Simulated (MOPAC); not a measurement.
# PM7 run of InI3 (indium triiodide)

Wanted: a geometry optimisation of InI3 (indium triiodide). 

Program for the calculation: MOPAC 23.2.5.

2 further runs of the same task are left out: 2 set aside as unsound or not needed.

**What was measured.**

From CRC Handbook of Chemistry and Physics, for the gas at 298.15 K: heat of formation -28.8 kcal/mol.

The results are compared with them further down.

## 1. The molecule

InI3 has 4 atoms, charge 0, and is taken as a singlet. SMILES: `[I][In]([I])[I]`. All atoms were displaced at random from a relaxed shape. The run starts from this shape.

Bond lengths: I1–In2 2.621 Å, In2–I3 2.649 Å, In2–I4 2.645 Å. Angles: I1–In2–I3 120.1°, I1–In2–I4 120.4°, I3–In2–I4 119.5°.

## 2. A geometry optimisation at PM7

The input, input.mop:

```
pm7 disp cycles=300 gnorm=0.01 precise mullik ef threads=1 aux(precision=6)
I3In, PM7

I     -0.245900 +1     0.399729 +1     2.590849 +1
In    -0.013422 +1     0.006905 +1     0.010218 +1
I      1.239890 +1    -2.141271 +1    -0.900506 +1
I     -1.010356 +1     1.757504 +1    -1.703801 +1
```

The run is started by

```
$ mopac input.mop
```

input.out:

```text
MOPAC v23.2.5
PM7 CALCULATION RESULTS
[...]
 *  GNORM      - EXIT WHEN GRADIENT NORM DROPS BELOW 0.010
[...]
           Empirical Formula: I3 In  =     4 atoms
      MOLECULAR POINT GROUP   :   D3h
[...]
 CYCLE:     1 TIME:   0.070 TIME LEFT:  2.00D  GRAD.:    31.448 HEAT: -20.59681
[...]
 CYCLE:    22 TIME:   0.008 TIME LEFT:  2.00D  GRAD.:     0.001 HEAT: -21.98026
[...]
     SCF FIELD WAS ACHIEVED
[...]
                              SUM =        -21.98026 KCAL/MOL = FINAL HEAT OF FORMATION
          TOTAL ENERGY            =       -728.04730 EV
          ELECTRONIC ENERGY       =      -1442.03669 EV
          CORE-CORE REPULSION     =        713.98939 EV
          COSMO AREA              =        178.69 SQUARE ANGSTROMS
          COSMO VOLUME            =        178.75 CUBIC ANGSTROMS
          GRADIENT NORM           =          0.00126          =       0.00063 PER ATOM
          IONIZATION POTENTIAL    =          9.819201 EV
          HOMO LUMO ENERGIES (EV) =         -9.819 -2.273
          NO. OF FILLED LEVELS    =         12
          MOLECULAR WEIGHT        =        495.5335         POINT GROUP:  D3h
[...]
                             CARTESIAN COORDINATES
   1    I       -0.253130940     0.408967184     2.648820977
   2   In       -0.007531643     0.005615514    -0.000951845
   3    I        1.262701537    -2.183395578    -0.916945212
   4    I       -1.031539484     1.791616949    -1.734709047
           Empirical Formula: I3 In  =     4 atoms
      MOLECULAR POINT GROUP   :   D3h
[...]
              NET ATOMIC CHARGES AND DIPOLE CONTRIBUTIONS
  ATOM NO.   TYPE          CHARGE      No. of ELECS.   s-Pop       p-Pop       d-Pop
    1          I          -0.258244        7.2582     1.87940     5.37659     0.00225
    2         In           0.774733        2.2253     0.50877     1.71650
    3          I          -0.258244        7.2582     1.87940     5.37659     0.00225
    4          I          -0.258245        7.2582     1.87940     5.37659     0.00225
 DIPOLE           X         Y         Z       TOTAL
 POINT-CHG.    -0.001    -0.000    -0.000     0.001
 HYBRID        -0.001    -0.000    -0.000     0.001
 SUM           -0.001    -0.001    -0.000     0.002
[...]
 * JOB ENDED NORMALLY *
[...]
```

Wall time 2.5 s (1 thread of Arm Neoverse N1, shared host).

Steps, from the record of the run:

```
step  energy from the first frame kept (eV)  largest force (eV/Å)
   0                                 0.0000                0.9857
   1                                -0.0109                1.2375
   2                                -0.0471                0.4431
   3                                -0.0577                0.1116
   4                                -0.0593                0.0455
   5                                -0.0594                0.0315
   6                                -0.0596                0.0296
   7                                -0.0597                0.0283
   8                                -0.0599                0.0149
   9                                -0.0600                0.0020
  10                                -0.0600                0.0012
  11                                -0.0600                0.0013
  12                                -0.0600                0.0013
  13                                -0.0600                0.0005
  14                                -0.0600                0.0005
  15                                -0.0600                0.0005
  16                                -0.0600                0.0011
  17                                -0.0600                0.0011
  18                                -0.0600                0.0017
  19                                -0.0600                0.0009
  20                                -0.0600                0.0004
  21                                -0.0600                0.0000
```

After the run. Bond lengths: I1–In2 2.692 Å, In2–I3 2.692 Å, In2–I4 2.692 Å. Angles: I1–In2–I3 120.0°, I1–In2–I4 120.0°, I3–In2–I4 120.0°.

## 3. Summary of results

At PM7:

| quantity | value |
| --- | --- |
| total energy at the end | -26.75524 Eh |
| dipole moment | 0.00 D |
| HOMO energy | -9.82 eV |
| LUMO energy | -2.27 eV |
| HOMO–LUMO gap | 7.55 eV |
| dispersion energy | -6.02 kJ/mol |
| heat of formation | -22.0 kcal/mol |

In words: At the final geometry: Bond lengths: I1–In2 2.692 Å, In2–I3 2.692 Å, In2–I4 2.692 Å. Angles: I1–In2–I3 120.0°, I1–In2–I4 120.0°, I3–In2–I4 120.0°. The optimisation took 21 steps and changed the energy by -0.060 eV. Mulliken charges run from -0.26 on I1 to +0.79 on In2. The measured heat of formation at 298 K is -28.8 kcal/mol (CRC Handbook of Chemistry and Physics); the method is off by +6.8 kcal/mol.
